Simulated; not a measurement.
**Th: response to strain**

Th is deformed so: z strained by -3 % at fixed volume. What stress and forces result, by LAPW, PAW and all-electron datasets made for the crystal?

Program: an electronic-structure code. Level of theory: DFT PBE, scalar-relativistic. These are calculated values, not measurements.

## (1) Starting point

The structure is cubic, space group Fm-3m (No. 225). Conventional cell: a = 5.084 Å, b = 5.084 Å, c = 5.084 Å, α = 90.00°, β = 90.00°, γ = 90.00°. Around Th (site symmetry m-3m) lie 12 Th at 3.60 Å.

Coordinates:

```
Th
1.0
     0.00000    2.54215    2.54215
     2.54215    0.00000    2.54215
     2.54215    2.54215    0.00000
Th
1
Direct
  0.00000 0.00000 0.00000
```

## (2) After the deformation

Space group Fm-3m before, I4/mmm after.

## (3) All-electron LAPW

File input.yaml:

```yaml
crystal:
  lattice:
    - [0.0, 2.5811622536, 2.4658855]
    - [2.5811622536, 0.0, 2.4658855]
    - [2.5811622536, 2.5811622536, 0.0]
  atoms:
    - { symbol: Th, position: [0.0, 0.0, 0.0] }
kpoints:
  mp_grid: { grid: [12, 12, 12] }
scf:
  occupations: { method: fermi_dirac, width: 0.08 }
hamiltonian:
  xc: pbe
  pseudopotentials: { kind: all_electron, lapw: { basis_error: 0.001 } }
output:
  forces: true
  stress: true
  eigenvalues: true
```

Log, shortened:

```text
LAPW: plane waves up to 5.871 Å⁻¹, error target 1.0e-3 eV per atom; small_component_spin mean_spin; Th in spheres of 1.785 Å, 28 of its electrons in bands, Dirac shells []
[...]
Pseudopotentials: kind: all_electron
Pseudopotential: Th, LAPW, valence charge 28, Koelling and Harmon's equation, gaussian nucleus
Functional definition: PBE
[...]
Crystal: 1 atoms, lattice volume = 32.857 Å³
Basis set: ecut = 131.3416442333134 eV, 113 PW (Γ), exchange–correlation at level 2
Bands: 18, of which v1, the nominal top of the filled ones, is band 14 counted from 1 (13 counted from 0)
Symmetry: 16 space group operations
Space group: I4/mmm (ITA 139), of the structure as read, at distance tolerance 3.2e-5 Å
k-points: 163 of 1728
[...]
SCF iter   1: F=—  HF=-719302.791757 eV  |F-HF|=—  |Δ(HF+E_count)|=         —  Δρ=7.79e-3  dr2=1.72e-2  ethr=6.06e-5  ⟨swp⟩=3.3  Hψ=20480  notcnv=0
[...]
SCF iter   8: F=-719302.793504 eV  HF=-719302.793504 eV  |F-HF|=4.66e-9  |Δ(HF+E_count)|=   1.06e-8  Δρ=6.12e-6  dr2=1.69e-8  ethr=8.35e-10  ⟨swp⟩=2.5  Hψ=9615  notcnv=0
[...]
SCF converged after 8 iterations
Free energy (F): -719302.793504 eV
[...]
E sigma→0 (E₀):  -719302.775556 eV
Entropy (-TS):   -0.035896 eV (-35.896 meV/atom)
Fermi energy:    20.600475 eV
[...]
--- Forces (eV/Å), atoms counted from 1 ---
  atom   1  Th     0.00000000     0.00000000     0.00000000
[...]
--- Stress (GPa, compression-positive) ---
       -1.422920       0.000000       0.000000
        0.000000      -1.422920       0.000000
        0.000000       0.000000      -0.018189
  P = ⅓ Tr σ = -0.9547 GPa (-9.547 kbar)
--- Band table (eV; the first three rows and the last of 163) ---
  k-point 0: bands = ["-162.6887", "-162.6851", "-162.6851", "-63.2873", "-63.2826", "-63.2737", "-63.2737", "-63.2697", "-18.9152", "4.2446", "4.2446", "4.2564", "15.8485", "21.1574", "21.6983", "21.6983", "22.1991", "22.2534"]
[...]
```

Run time: 9.7 s. Hardware: 1 thread, shared host.

This run gives: pressure -0.95 GPa; no gap.

## (4) PAW with frozen cores

input.yaml: that of step 3 with these lines changed.

```diff
@@ -13,3 +13,3 @@
   xc: pbe
-  pseudopotentials: { kind: all_electron, lapw: { basis_error: 0.001 } }
+  pseudopotentials: { kind: paw }
 output:
@@ -18 +18,2 @@
   eigenvalues: true
+  efg: { contact_densities: true }
```

Log, shortened:

```text
Th: output.efg is read without spin–orbit coupling, which moves field gradients at and beside such atoms by some per cent and up to a factor of two; PAW files take it under magnetization.noncollinear and magnetization.spin_orbit
[...]
Pseudopotentials: kind: paw
Pseudopotential: Th, paw, valence charge 12, recommended cutoff 420 eV (normal)
Functional definition: PBE
[...]
Crystal: 1 atoms, lattice volume = 32.857 Å³
Basis set: ecut = 420 eV, 629 PW (Γ), exchange–correlation on 48×48×50 points (8 copies of the dense FFT grid, shifted against one another)
Bands: 10, of which v1, the nominal top of the filled ones, is band 6 counted from 1 (5 counted from 0)
Symmetry: 16 space group operations
Space group: I4/mmm (ITA 139), of the structure as read, at distance tolerance 3.2e-5 Å
k-points: 163 of 1728
[...]
the search or the solves at the SCF's close seem to have found levels that the self-consistency loop had missed (the run counts 1). By its estimate they hold under 1e-12 electrons; where the run keeps them, the occupations were computed again with them
[...]
SCF converged after 6 iterations
Free energy (F): -13233.665615 eV
[...]
E sigma→0 (E₀):  -13233.647636 eV
Entropy (-TS):   -0.035959 eV (-35.959 meV/atom)
Fermi energy:    15.330629 eV
[...]
--- Forces (eV/Å), atoms counted from 1 ---
  atom   1  Th    -0.00000000     0.00000000    -0.00000000
[...]
--- Stress (GPa, compression-positive) ---
       -1.486168       0.000000       0.000000
        0.000000      -1.486168       0.000000
        0.000000       0.000000      -0.075223
  P = ⅓ Tr σ = -1.0159 GPa (-10.159 kbar)
--- Band table (eV; the first three rows and the last of 163) ---
  k-point 0: bands = ["-24.1922", "-1.0277", "-1.0277", "-1.0161", "10.5806", "15.8828", "16.4327", "16.4327", "16.9339", "16.9759"]
[...]
```

Wall time 4.9 s (1 thread, shared host).

In short: pressure -1.02 GPa; no gap.

## (5) Datasets made for this crystal

input.yaml: that of step 4 with these lines changed.

```diff
@@ -13,3 +13,3 @@
   xc: pbe
-  pseudopotentials: { kind: paw }
+  pseudopotentials: { kind: all_electron, datasets: crystal }
 output:
```

Log, shortened:

```text
[...]
band count auto-derived: 18 (N_el = 12.0; filled up to band 6; 10 by the electrons, moments and atoms)
Th: output.efg is read without spin–orbit coupling, which moves field gradients at and beside such atoms by some per cent and up to a factor of two; PAW files take it under magnetization.noncollinear and magnetization.spin_orbit
[...]
Pseudopotentials: kind: all_electron
Pseudopotential: Th, paw, valence charge 12, recommended cutoff 280 eV (normal), Koelling and Harmon's equation, gaussian nucleus
Functional definition: PBE
[...]
Crystal: 1 atoms, lattice volume = 32.857 Å³
Basis set: ecut = 280 eV, 339 PW (Γ), exchange–correlation on 40×40×40 points (8 copies of the dense FFT grid, shifted against one another)
Bands: 18, of which v1, the nominal top of the filled ones, is band 6 counted from 1 (5 counted from 0)
Symmetry: 16 space group operations
[...]
Fermi energy:    20.600432 eV
[...]
  The terms above E_closure are by the made datasets' own strengths, without shells solved beside the bands.
--- Forces (eV/Å), atoms counted from 1 ---
  atom   1  Th     0.00000000     0.00000000     0.00000000
[...]
--- Stress (GPa, compression-positive) ---
       -1.425135       0.000000       0.000000
        0.000000      -1.425135       0.000000
        0.000000       0.000000      -0.020671
  P = ⅓ Tr σ = -0.9570 GPa (-9.570 kbar)
--- PAW observables at the nuclei: V_zz in 10²¹ V/m², potentials from the cell's mean, atoms counted from 1 ---
  atom   1  Th V_zz =    +2.947799   η = 0.0000   by run symmetry: allowed
            electrostatic potential = -20422.163586 V   contact ρ = 31047507.342876 e/Å³
--- Band table (eV; the first three rows and the last of 163) ---
  k-point 0: bands = ["-18.9149", "4.2447", "4.2447", "4.2566", "15.8485", "21.1569", "21.6982", "21.6982", "22.1990", "22.2534", "22.2534", "22.5276", "24.0243", "24.0243", "24.0957", "24.6661"]
[...]
```

Run time: 12 s. Hardware: 1 thread, shared host.

Result: pressure -0.96 GPa; no gap; Vzz Th 2.95 (η = 0.00) (10²¹ V/m²).

## (6) Stress and forces compared

Stress (GPa, compression positive):

```tsv
method	xx	yy	zz	yz	xz	xy
LAPW	-1.42	-1.42	-0.02	0.00	0.00	0.00
PAW	-1.49	-1.49	-0.08	0.00	0.00	0.00
crystal datasets	-1.43	-1.43	-0.02	0.00	0.00	0.00
```

| method | pressure (GPa) | Vzz Th (10²¹ V/m²) | SCF cycles | time |
| --- | --- | --- | --- | --- |
| LAPW | -0.95 | – | 8 | 9.7 s |
| PAW | -1.02 | – | 6 | 4.9 s |
| crystal datasets | -0.96 | 2.95 | 8 | 12 s |

## (7) What came out

| quantity | value |
| --- | --- |
| pressure | LAPW -0.95, PAW -1.02, crystal datasets -0.96 GPa |
| largest shear or deviatoric stress (LAPW) | 0.94 GPa |

In words: The largest part of the stress beyond the pressure is 0.94 GPa in size, in the zz component. No run of the undeformed cell stands beside it, so the pressure and stress hold what the given cell had before the change. PAW: stress within 0.06 GPa of LAPW. Crystal datasets: stress within 0.01 GPa of LAPW. Spin-orbit coupling is left out, though the cell holds Th.
